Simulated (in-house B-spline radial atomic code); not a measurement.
**Ac⁵³⁺: binding energies from hole states**

Aim: binding energies of the shells of Ac⁵³⁺, from runs with electrons taken out, set against the orbital energies of the parent.

Method: Dirac-Hartree-Fock, average of configuration, Fermi nucleus, basis-set limit. Code: in-house B-spline radial atomic code version 1.

## 1. Starting point

```
element       : actinium (Z = 89)
charge        : +53
electrons     : 36
configuration : [Ar] 3d10 4s2 4p6
Hamiltonian   : Dirac-Coulomb
nucleus       : Fermi, rms radius 5.670 fm
```

Outer shells as boxes (Hund's rule):

[Ar] 3d10 4s2 4p6
```
[Ar] core
3d [↑↓][↑↓][↑↓][↑↓][↑↓]
4s [↑↓]
4p [↑↓][↑↓][↑↓]
```

Settings of the run:

```ini
Z = 89
electrons = 36.0
configuration = [Ar] 3d10 4s2 4p6
hamiltonian = dirac
method = hf
spin_polarised = False
nucleus = fermi
rms_radius = 5.669742287528599
mass_number = 227
atomic_mass = 227.027750594
speed_of_light = 137.035999084
```

This reference run was done before. Its total energy is -23646.464554 hartree, and its levels are (the highest eight at most):

| orbital | occupation | energy (eV) | <r> (bohr) |
| --- | --- | --- | --- |
| 3s1/2 | 2 | -7815.90 | 0.1522 |
| 3p1/2 | 2 | -7480.72 | 0.1432 |
| 3p3/2 | 4 | -6701.69 | 0.1595 |
| 3d3/2 | 4 | -6179.31 | 0.1380 |
| 3d5/2 | 6 | -6018.61 | 0.1429 |
| 4s1/2 | 2 | -3685.62 | 0.3065 |
| 4p1/2 | 2 | -3525.22 | 0.3019 |
| 4p3/2 | 4 | -3268.74 | 0.3258 |

## 2. The 1s hole

The settings differ from step 1 so:

```diff
@@ -1,4 +1,4 @@
 Z = 89
-electrons = 36.0
-configuration = [Ar] 3d10 4s2 4p6
+electrons = 35.0
+configuration = 1s1 2s2 2p6 3s2 3p6 3d10 4s2 4p6
 hamiltonian = dirac
```

Main fields of the result record, rounded:

```text
status: converged
iterations: 8
energy [hartree]: {"total": -19591.8809005, "kinetic": 23543.3549104, "nuclear": -46847.0338247, "coulomb": 3966.4741908, "exact_exchange": -254.676176903}
breit [hartree]: {"gaunt": 18.34446, "retardation": -2.387195, "frequency_dependence": -0.4698059}
qed [hartree]: {"self_energy": 18.46081, "uehling": -4.230834, "wichmann_kroll": 0.2164622}
recoil [hartree]: 0.03154661
total_with_corrections [hartree]: -19561.9154554
orbitals [hartree, bohr; first row names the columns]:
  - ["name", "occ", "eps", "<r>"]
  - ["1s1/2", 1.0, -4119.2572, 0.014306]
  - ["2s1/2", 2.0, -859.0898, 0.058821]
  - ["2p1/2", 2.0, -835.89675, 0.047661]
  - ["2p3/2", 4.0, -711.22091, 0.057422]
  - ["3s1/2", 2.0, -295.11189, 0.15053]
  - ["3p1/2", 2.0, -283.74861, 0.14107]
  - ["3p3/2", 4.0, -253.86186, 0.15744]
  - ["3d3/2", 4.0, -234.6294, 0.13591]
  - ["3d5/2", 6.0, -228.39724, 0.14086]
  - ["4s1/2", 2.0, -139.64712, 0.30257]
  - ["4p1/2", 2.0, -134.01765, 0.29716]
  - ["4p3/2", 4.0, -124.14249, 0.32101]
sum_r [bohr^k]: {"-1": 526.4384, "1": 5.542165, "2": 1.341887}
energy_minus_base [hartree]: 4054.58365
energy_minus_base_with_corrections [hartree]: 4030.37624
```

Run time: 0.19 s. Hardware: 1 thread, shared host.

energy_minus_base is the energy less that of the reference run.

## 3. The 2s hole

The settings differ from step 2 so:

```diff
@@ -2,3 +2,3 @@
 electrons = 35.0
-configuration = 1s1 2s2 2p6 3s2 3p6 3d10 4s2 4p6
+configuration = 1s2 2s1 2p6 3s2 3p6 3d10 4s2 4p6
 hamiltonian = dirac
```

From the record:

```text
status: converged
iterations: 8
energy [hartree]: {"total": -22806.7450589, "kinetic": 27649.7095859, "nuclear": -54275.4105751, "coulomb": 4117.55660317, "exact_exchange": -298.600672871}
breit [hartree]: {"gaunt": 33.74579, "retardation": -3.506016, "frequency_dependence": -0.8890808}
qed [hartree]: {"self_energy": 27.68227, "uehling": -6.565568, "wichmann_kroll": 0.3370058}
recoil [hartree]: 0.03344504
total_with_corrections [hartree]: -22755.9072205
orbitals [hartree, bohr; first row names the columns]:
  - ["name", "occ", "eps", "<r>"]
  - ["1s1/2", 2.0, -4075.2795, 0.014332]
  - ["2s1/2", 1.0, -854.1368, 0.059326]
  - ["2p1/2", 2.0, -826.02713, 0.048121]
  - ["2p3/2", 4.0, -705.02846, 0.057812]
  - ["3s1/2", 2.0, -293.78118, 0.15104]
  - ["3p1/2", 2.0, -282.1333, 0.14186]
  - ["3p3/2", 4.0, -252.88287, 0.15804]
  - ["3d3/2", 4.0, -234.36577, 0.13623]
  - ["3d5/2", 6.0, -228.21675, 0.14112]
  - ["4s1/2", 2.0, -139.23489, 0.30342]
  - ["4p1/2", 2.0, -133.51547, 0.2983]
  - ["4p3/2", 4.0, -123.8251, 0.32186]
sum_r [bohr^k]: {"-1": 609.9396, "1": 5.515947, "2": 1.34623}
energy_minus_base [hartree]: 839.719495
energy_minus_base_with_corrections [hartree]: 836.384476
```

Run time: 0.19 s. Hardware: 1 thread, shared host.

## 4. The 2p1/2 hole

In configurations, a minus sign after the shell means j = l − 1/2 and a plus sign j = l + 1/2; the count of electrons follows.

The settings differ from step 3 so:

```diff
@@ -2,3 +2,3 @@
 electrons = 35.0
-configuration = 1s2 2s1 2p6 3s2 3p6 3d10 4s2 4p6
+configuration = 1s2 2s2 2p-1 2p+4 3s2 3p6 3d10 4s2 4p6
 hamiltonian = dirac
```

From the record:

```text
status: converged
iterations: 8
energy [hartree]: {"total": -22834.8626911, "kinetic": 27695.2391646, "nuclear": -54324.2041903, "coulomb": 4093.58711041, "exact_exchange": -299.484775825}
breit [hartree]: {"gaunt": 32.34718, "retardation": -3.351735, "frequency_dependence": -0.8705398}
qed [hartree]: {"self_energy": 29.31436, "uehling": -6.943689, "wichmann_kroll": 0.3547789}
recoil [hartree]: 0.03620961
total_with_corrections [hartree]: -22783.9761329
orbitals [hartree, bohr; first row names the columns]:
  - ["name", "occ", "eps", "<r>"]
  - ["1s1/2", 2.0, -4079.9555, 0.014321]
  - ["2s1/2", 2.0, -853.95968, 0.059119]
  - ["2p1/2", 1.0, -829.51926, 0.04828]
  - ["2p3/2", 4.0, -707.30581, 0.057714]
  - ["3s1/2", 2.0, -294.22225, 0.15096]
  - ["3p1/2", 2.0, -282.06834, 0.1417]
  - ["3p3/2", 4.0, -253.16424, 0.15787]
  - ["3d3/2", 4.0, -234.31126, 0.13624]
  - ["3d5/2", 6.0, -228.38325, 0.14097]
  - ["4s1/2", 2.0, -139.36216, 0.30318]
  - ["4p1/2", 2.0, -133.51158, 0.29825]
  - ["4p3/2", 4.0, -123.91431, 0.32163]
sum_r [bohr^k]: {"-1": 610.4946, "1": 5.522998, "2": 1.34575}
energy_minus_base [hartree]: 811.601863
energy_minus_base_with_corrections [hartree]: 808.315564
```

Run time: 0.19 s. Hardware: 1 thread, shared host.

## 5. The 2p3/2 hole

The settings differ from step 4 so:

```diff
@@ -2,3 +2,3 @@
 electrons = 35.0
-configuration = 1s2 2s2 2p-1 2p+4 3s2 3p6 3d10 4s2 4p6
+configuration = 1s2 2s2 2p-2 2p+3 3s2 3p6 3d10 4s2 4p6
 hamiltonian = dirac
```

From the record:

```text
status: converged
iterations: 8
energy [hartree]: {"total": -22954.4627742, "kinetic": 28141.3056668, "nuclear": -54910.3776664, "coulomb": 4117.05945867, "exact_exchange": -302.450233153}
breit [hartree]: {"gaunt": 33.59021, "retardation": -3.347901, "frequency_dependence": -0.6886635}
qed [hartree]: {"self_energy": 29.28237, "uehling": -7.000302, "wichmann_kroll": 0.3581854}
recoil [hartree]: 0.03548272
total_with_corrections [hartree]: -22902.2334008
orbitals [hartree, bohr; first row names the columns]:
  - ["name", "occ", "eps", "<r>"]
  - ["1s1/2", 2.0, -4075.12, 0.014327]
  - ["2s1/2", 2.0, -852.73625, 0.05917]
  - ["2p1/2", 2.0, -827.07398, 0.04812]
  - ["2p3/2", 3.0, -706.29006, 0.058034]
  - ["3s1/2", 2.0, -294.02122, 0.15106]
  - ["3p1/2", 2.0, -282.20377, 0.14183]
  - ["3p3/2", 4.0, -252.80778, 0.15789]
  - ["3d3/2", 4.0, -234.44208, 0.13617]
  - ["3d5/2", 6.0, -228.12989, 0.14118]
  - ["4s1/2", 2.0, -139.29865, 0.30332]
  - ["4p1/2", 2.0, -133.53564, 0.29825]
  - ["4p3/2", 4.0, -123.80636, 0.32187]
sum_r [bohr^k]: {"-1": 617.0815, "1": 5.517043, "2": 1.346263}
energy_minus_base [hartree]: 692.00178
energy_minus_base_with_corrections [hartree]: 690.058296
```

Wall time 0.22 s (1 thread, shared host).

Radial density 4πr²n(r) and radial functions P(r) = rR(r):

| r (bohr) | 4πr²n | 2p3/2 | 4p3/2 |
| --- | --- | --- | --- |
| 0.00115 | 23.23 | 0.0253 | 0.0084 |
| 0.00165 | 36.90 | 0.0490 | 0.0162 |
| 0.00237 | 56.37 | 0.0942 | 0.0311 |
| 0.00341 | 81.51 | 0.1792 | 0.0590 |
| 0.00490 | 108.7 | 0.3333 | 0.1093 |
| 0.00704 | 129.8 | 0.6026 | 0.1964 |
| 0.0101 | 134.8 | 1.0443 | 0.3365 |
| 0.0145 | 123.0 | 1.7119 | 0.5394 |
| 0.0209 | 115.0 | 2.5982 | 0.7810 |
| 0.0300 | 134.3 | 3.4955 | 0.9442 |
| 0.0431 | 153.9 | 3.9938 | 0.8040 |
| 0.0620 | 129.8 | 3.6148 | 0.1283 |
| 0.0890 | 126.6 | 2.3643 | -0.8917 |
| 0.128 | 153.0 | 0.9815 | -1.2783 |
| 0.184 | 86.71 | 0.2213 | -0.0399 |
| 0.264 | 45.66 | 0.0213 | 1.7809 |
| 0.380 | 26.19 | -0.0019 | 1.8626 |
| 0.546 | 2.597 | -0.0012 | 0.6451 |
| 0.784 | 0.02180 | -0.0001 | 0.0637 |
| 1.13 | 5.672e-06 | 0.0000 | 0.0011 |

Clear maxima of the radial density (full grid of the record): 0.010, 0.043, 0.13 bohr.

## 6. The 3s hole

The settings differ from step 5 so:

```diff
@@ -2,3 +2,3 @@
 electrons = 35.0
-configuration = 1s2 2s2 2p-2 2p+3 3s2 3p6 3d10 4s2 4p6
+configuration = 1s2 2s2 2p6 3s1 3p6 3d10 4s2 4p6
 hamiltonian = dirac
```

From the record:

```text
status: converged
iterations: 8
energy [hartree]: {"total": -23359.4432833, "kinetic": 28462.4364628, "nuclear": -55736.0889011, "coulomb": 4227.10109079, "exact_exchange": -312.891935841}
breit [hartree]: {"gaunt": 35.423, "retardation": -3.656526, "frequency_dependence": -0.8674889}
qed [hartree]: {"self_energy": 29.0149, "uehling": -6.886392, "wichmann_kroll": 0.3527598}
recoil [hartree]: 0.03444596
total_with_corrections [hartree]: -23306.028592
orbitals [hartree, bohr; first row names the columns]:
  - ["name", "occ", "eps", "<r>"]
  - ["1s1/2", 2.0, -4064.7548, 0.014332]
  - ["2s1/2", 2.0, -847.15915, 0.059369]
  - ["2p1/2", 2.0, -819.66795, 0.048302]
  - ["2p3/2", 4.0, -699.68884, 0.058026]
  - ["3s1/2", 1.0, -292.72251, 0.1521]
  - ["3p1/2", 2.0, -279.92832, 0.14262]
  - ["3p3/2", 4.0, -251.03199, 0.15891]
  - ["3d3/2", 4.0, -232.53018, 0.13723]
  - ["3d5/2", 6.0, -226.54732, 0.14209]
  - ["4s1/2", 2.0, -138.77828, 0.304]
  - ["4p1/2", 2.0, -133.02989, 0.29935]
  - ["4p3/2", 4.0, -123.39672, 0.3229]
sum_r [bohr^k]: {"-1": 626.3572, "1": 5.448852, "2": 1.335264}
energy_minus_base [hartree]: 287.021271
energy_minus_base_with_corrections [hartree]: 286.263105
```

Wall time 0.2 s (1 thread, shared host).

## 7. The 3p1/2 hole

The settings differ from step 6 so:

```diff
@@ -2,3 +2,3 @@
 electrons = 35.0
-configuration = 1s2 2s2 2p6 3s1 3p6 3d10 4s2 4p6
+configuration = 1s2 2s2 2p6 3s2 3p-1 3p+4 3d10 4s2 4p6
 hamiltonian = dirac
```

From the record:

```text
status: converged
iterations: 8
energy [hartree]: {"total": -23371.7941883, "kinetic": 28480.8877452, "nuclear": -55757.8443132, "coulomb": 4218.60132296, "exact_exchange": -313.438943237}
breit [hartree]: {"gaunt": 35.13609, "retardation": -3.626827, "frequency_dependence": -0.8720958}
qed [hartree]: {"self_energy": 29.39916, "uehling": -6.97581, "wichmann_kroll": 0.3569061}
recoil [hartree]: 0.03504688
total_with_corrections [hartree]: -23318.3417212
orbitals [hartree, bohr; first row names the columns]:
  - ["name", "occ", "eps", "<r>"]
  - ["1s1/2", 2.0, -4065.6899, 0.01433]
  - ["2s1/2", 2.0, -847.82569, 0.059311]
  - ["2p1/2", 2.0, -819.81954, 0.048342]
  - ["2p3/2", 4.0, -700.18217, 0.058012]
  - ["3s1/2", 2.0, -292.24512, 0.1517]
  - ["3p1/2", 1.0, -280.73522, 0.14305]
  - ["3p3/2", 4.0, -251.5184, 0.15878]
  - ["3d3/2", 4.0, -232.37957, 0.13715]
  - ["3d5/2", 6.0, -226.8115, 0.14202]
  - ["4s1/2", 2.0, -138.90245, 0.30411]
  - ["4p1/2", 2.0, -132.95681, 0.29905]
  - ["4p3/2", 4.0, -123.457, 0.32278]
sum_r [bohr^k]: {"-1": 626.6032, "1": 5.455762, "2": 1.336909}
energy_minus_base [hartree]: 274.670366
energy_minus_base_with_corrections [hartree]: 273.949976
```

It took 0.21 s on 1 thread, shared host.

## 8. Results

| hole | ΔSCF (eV) | with Breit, QED, recoil (eV) | −ε of the parent (eV) | −ε less ΔSCF (eV) |
| --- | --- | --- | --- | --- |
| 1s | 110330.8 | 109672.1 | 110394.5 | 63.70 |
| 2s | 22849.9 | 22759.2 | 22874.8 | 24.91 |
| 2p1/2 | 22084.8 | 21995.4 | 22114.8 | 30.01 |
| 2p3/2 | 18830.3 | 18777.4 | 18855.4 | 25.05 |
| 3s | 7810.25 | 7789.62 | 7815.90 | 5.66 |
| 3p1/2 | 7474.16 | 7454.56 | 7480.72 | 6.56 |

What this shows: Relaxation of the remaining electrons brings each binding energy under −ε, by 63.7 eV for 1s and 6.56 eV for 3p1/2. The difference of the 1s and 2p3/2 holes gives a Kα1 line at 90894.7 eV for this charge state (with Breit, QED and recoil). The spin-orbit splitting of the 2p hole is 3217.94 eV with those corrections. Values are for the free ion, measured from the vacuum level.
